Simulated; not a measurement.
# CoSn (P6/mmm): cell relaxations under several functionals, by script

The task is cell relaxations under several functionals, for CoSn (P6/mmm).

Computed with an electronic-structure code through its Python package. The levels of theory stand in the script.

### Step 1. Starting point

Symmetry: P6/mmm, No. 191, hexagonal system. The conventional cell has a = 5.246 Å, b = 5.246 Å, c = 4.188 Å, α = 90.00°, β = 90.00°, γ = 120.00°. Co (site symmetry mmm) has 6 Sn at 2.58 to 2.62 Å and 4 Co at 2.62 Å as nearest neighbours. Sn (site symmetry -6m2) has 6 Co at 2.58 Å as nearest neighbours. Sn (site symmetry 6/mmm) is surrounded by 6 Co at 2.62 Å.

No structure file is read: the coordinates are typed or built in the script.

### Step 2. The code

The input, lattice_cosn.py:

```python
from dataclasses import dataclass

import dft
import numpy as np


@dataclass(frozen=True)
class Options:
    width_ev: float = 0.1
    fmax: float = 0.03


cfg = Options()

def edges_and_angles(cell):
    cell = np.asarray(cell)
    a, b, c = np.linalg.norm(cell, axis=1)
    cosines = cell[1] @ cell[2] / (b * c), cell[0] @ cell[2] / (a * c), cell[0] @ cell[1] / (a * b)
    return (a, b, c, *np.degrees(np.arccos(cosines)))

cell = (
    dft.Lattice.from_parameters(5.24604, 5.24604, 4.18759, alpha=90.0, beta=90.0, gamma=120.0)
    .atom("Co", (0.0, 0.5, 0.0))
    .atom("Co", (0.5, 0.5, 0.0))
    .atom("Co", (0.5, 0.0, 0.0))
    .atom("Sn", (2 / 3, 1 / 3, 0.5))
    .atom("Sn", (1 / 3, 2 / 3, 0.5))
    .atom("Sn", (0.0, 0.0, 0.0))
    .moments(Co=3.2)
)

calc = (
    cell.calculation()
    .kpoints(7)
    .occupations(dft.OccupationsMethod.METHFESSEL_PAXTON, width=cfg.width_ev)
    .spin("collinear")
    .relax(cell=True, force_tolerance=cfg.fmax)
)

levels = [("r2scan", "d4"), ("pbe", "none"), ("r2scan", "none")]
print("level            a       b       c    alpha   beta  gamma  V/atom  steps")
for name, dispersion in levels:
    seen = []
    run = calc.functional(name, dispersion=dispersion).session().plan()
    out = run.execute(on_event=lambda e: seen.append(e) if e["event"] == "relax_step" else None)
    cell = out.lattice.cell_ang
    label = name if dispersion == "none" else f"{name}+{dispersion}"
    print("{:13s} {:7.4f} {:7.4f} {:7.4f} {:6.2f} {:6.2f} {:6.2f}".format(label, *edges_and_angles(cell)), f"{abs(np.linalg.det(cell)) / len(out.lattice.sites):7.3f} {len(seen):5d}")
```

### Step 3. What the engine is handed

The package turns the script's settings into the engine's input (first run):

```yaml
crystal:
  lattice:
    a: 5.24604
    b: 5.24604
    c: 4.18759
    alpha: 90.0
    beta: 90.0
    gamma: 120.0
  atoms:
    - { symbol: Co, position: [0.0, 0.5, 0.0] }
    - { symbol: Co, position: [0.5, 0.5, 0.0] }
    - { symbol: Co, position: [0.5, 0.0, 0.0] }
    - { symbol: Sn, position: [0.6666666666666666, 0.3333333333333333, 0.5] }
    - { symbol: Sn, position: [0.3333333333333333, 0.6666666666666666, 0.5] }
    - { symbol: Sn, position: [0.0, 0.0, 0.0] }
kpoints:
  mp_grid:
    grid: [7, 7, 7]
hamiltonian:
  xc: r2scan
  dispersion: d4
magnetization:
  spin_polarized: true
  per_species:
    Co: 3.2
scf:
  occupations:
    method: methfessel_paxton
    width: 0.1
relax:
  f_tol: 0.03
  cell: {}
```

### Step 4. Running it

Launch:

```bash
python lattice_cosn.py
```

Log:

```text
level            a       b       c    alpha   beta  gamma  V/atom  steps
DeckWarning: basis.ecutwfc = 500 eV, auto-derived from the records' recommended cutoffs: set by Co (their level for a meta-GGA)
DeckWarning: where an SCF of this run starts from atoms to list the orders of its open shells, Co (sites 0, 1, 2, from 0) starts with 3.00 μB on its 3d shell, in the place of the 3.20 μB that the deck gives it: its open shells can hold no more by Hund's first rule. To start from spheres of the given moment, type scf.initial_density.shell_occupations: []
RunWarning: the starting moments were not kept: the SCF closed with an absolute magnetisation of 1.2e-4 μB, where they sum to 9.6 μB in size (3 sites). That is at most 0.1 of that sum. Measured as dr2_m measures the in/out step, that magnetisation stands 9.6e-9 eV from none, at or under the dr2_threshold of 1.0e-7 eV: it is no larger than a step whose dr2_m would equal this threshold. The system may hold no moment; this SCF shows only that its start led to no more than that. To try another start: raise the starting moments (crystal.atoms[].spin, magnetization.per_species, magnetization.initial_magnetization, or on a non-collinear deck that types none of these the spinor_matrix: blocks that [...]
r2scan+d4      5.2264  5.2264  4.1743  90.00  90.00 120.00  16.458     4
DeckWarning: basis.ecutwfc = 420 eV, auto-derived from the records' recommended cutoffs: set by Co (normal level)
pbe            5.2964  5.2964  4.2316  90.00  90.00 120.00  17.134     4
r2scan         5.2421  5.2421  4.1870  90.00  90.00 120.00  16.607     4
```

(Warnings from the package without file and line, shortened, repeats left out.)

Run time: 22 min. Hardware: 1 thread of Arm Neoverse N1, shared host; peak memory 0.94 GiB.

### Step 5. Inputs of later runs

The engine's inputs for the other runs:

Run 2, against run 1:

```diff
@@ -20,2 +20,2 @@
-  xc: r2scan
-  dispersion: d4
+  xc: pbe
+  dispersion: none
```

Run 3, against run 1:

```diff
@@ -21 +21 @@
-  dispersion: d4
+  dispersion: none
```

Lines on the test bed's own set-up are left out of the output.

### Step 6. The engine's runs

The 3 runs, in the order started:

```
run  functional  dispersion  energy (eV/atom)  final volume (Å³/atom)  pressure (GPa)  SCF cycles in all  CPU time (s)
  1      r2scan          d4        -5585.1881                   16.46           -0.01                 66           600
  2         pbe        none        -5575.2676                   17.13           -0.02                 46           210
  3      r2scan        none        -5585.0335                   16.61            0.00                 56           530
```

Energies are free energies F = E - TS of the smeared occupations. Totals under unlike functionals or potentials can't be compared directly.

### Step 7. Path of the relaxation of run 1

Relaxation path:

```csv
step,E - E(step 1) (eV/cell),largest force component (eV/Å),pressure (GPa),volume (Å³)
1,0.0000,0.0000,-1.54,99.81
2,-0.0054,0.0000,0.37,98.50
3,-0.0056,0.0000,-0.01,98.75
4,-0.0052,0.0000,-0.01,98.75
```

Step 1 is the start. Step 4 repeats the geometry before it on a plane-wave basis chosen anew for that cell, so its energy need not be comparable with the rows above.

|  | before | after | change |
| --- | --- | --- | --- |
| a (Å) | 5.246 | 5.226 | -0.4 % |
| b (Å) | 5.246 | 5.226 | -0.4 % |
| c (Å) | 4.188 | 4.174 | -0.3 % |
| volume (Å³/atom) | 16.63 | 16.46 | -1.1 % |
| shortest distance (Å) | 2.584 | 2.575 | -0.3 % |
| space group (0.01 Å) | P6/mmm | P6/mmm | same |

The run keeps the 24 symmetry operations of the start, so it could not have lowered the symmetry.

### Step 8. The relaxation of run 3, step by step

Relaxation path:

| step | E - E(step 1) (eV/cell) | largest force component (eV/Å) | pressure (GPa) | volume (Å³) |
| --- | --- | --- | --- | --- |
| 1 | 0.0000 | 0.0000 | -0.23 | 99.81 |
| 2 | -0.0002 | 0.0000 | 0.06 | 99.61 |
| 3 | -0.0002 | 0.0000 | 0.00 | 99.64 |
| 4 | -0.0001 | 0.0000 | 0.00 | 99.64 |

Step 1 is the start. Step 4 repeats the geometry before it on a plane-wave basis chosen anew for that cell, so its energy need not be comparable with the rows above.

|  | before | after | change |
| --- | --- | --- | --- |
| a (Å) | 5.246 | 5.242 | -0.1 % |
| b (Å) | 5.246 | 5.242 | -0.1 % |
| c (Å) | 4.188 | 4.187 | 0.0 % |
| volume (Å³/atom) | 16.63 | 16.61 | -0.2 % |
| shortest distance (Å) | 2.584 | 2.583 | 0.0 % |
| space group (0.01 Å) | P6/mmm | P6/mmm | same |

The run keeps the 24 symmetry operations of the start, so it could not have lowered the symmetry.

### Step 9. What came out

| quantity | value |
| --- | --- |
| runs compared | 3 |
| relaxed volume | 16.46 (r2scan d4) to 17.13 Å³/atom (pbe) |

**Reading.** From smallest to largest: r2SCAN+D4 (16.46 Å³ an atom, -1.1 % against the start), r2SCAN (16.61 Å³ an atom, -0.2 % against the start) and PBE (17.13 Å³ an atom, +3.0 % against the start). The spread is 4.1 % in volume. In run 1, the volume shrank by 1.1 % over 2 moves, and the space group stayed P6/mmm. In run 3, over 2 moves the cell shrank by 0.2 % in volume, and the space group stayed P6/mmm. Notes:
- The SCF didn't keep the moments it started from (some shrank, vanished or turned); what is printed is the state reached.
- Forces vanish by symmetry, so the ions can't move, and the end may be a saddle.
- r2SCAN tends to overestimate the moments of itinerant magnets.
- This cell is a computed structure, which may not be the phase found in nature. The starting moments were not kept in at least one run, so it stands on a weaker or other magnetic state than the one typed.
